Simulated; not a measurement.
A run of the program is set up as follows.

The input input.yaml:

```yaml
crystal:
  lattice:
    - [0.0, 2.02761, 9.466341]
    - [1.521904, 0.0, 9.466341]
    - [1.521904, 2.02761, 0.0]
  atoms:
    - { symbol: Fe, position: [0.594069, 0.594069, 0.405931], spin: 6.0 }
    - { symbol: Fe, position: [0.197971, 0.197971, 0.802029], spin: 6.0 }
    - { symbol: Fe, position: [0.802029, 0.802029, 0.197971], spin: 6.0 }
    - { symbol: Fe, position: [0.405931, 0.405931, 0.594069], spin: 6.0 }
    - { symbol: Si, position: [0.0, 0.0, 0.0] }
hamiltonian:
  xc: pbesol
  pseudopotentials: { kind: paw }
magnetization:
  spin_polarized: true
  initial_magnetization: 24.0
  spin_locking: { lock_magnetization: hard }
kpoints:
  mp_grid: { grid: [9, 9, 9] }
scf:
  occupations: { method: fermi_dirac, width: 0.05 }
  lower_state_search: "off"
output:
  forces: true
  stress: true
  eigenvalues: true
```

Potentials or basis: built-in PAW.

Launch:

```console
$ dft run input.yaml --threads 2 --pin off --max-ram 5632MiB --backend cpu --events-out ev --progress --plain --runs-dir out
```

Task: Estimate the largest force.

Result: 1.406 eV/Å.

Task: What does it give for the pressure?

Result: 143.3 GPa.

Stress tensor (GPa, compression positive):
```
147.75   0.00   0.00
  0.00 130.10   0.00
  0.00   0.00 151.96
```

Caveat: the pressure on the cell as given is tens of GPa; the total moment is fixed, so each spin has its own Fermi level; the PAW data sets come from PBE, with cores solved anew for the run's functional, which leaves a small shift of forces and pressure; forces of over 1 eV/Å show positions far from the minimum, so gaps and moduli don't describe the material at rest; the thresholds are loose for stress.

Time and hardware: the PBEsol single point behind this (5 atoms in its input) took 15 s (wall time) on 2 threads of Intel Xeon 6975P-C (Granite Rapids), with a peak memory of 0.82 GiB. The host was shared, and the program was a development build.
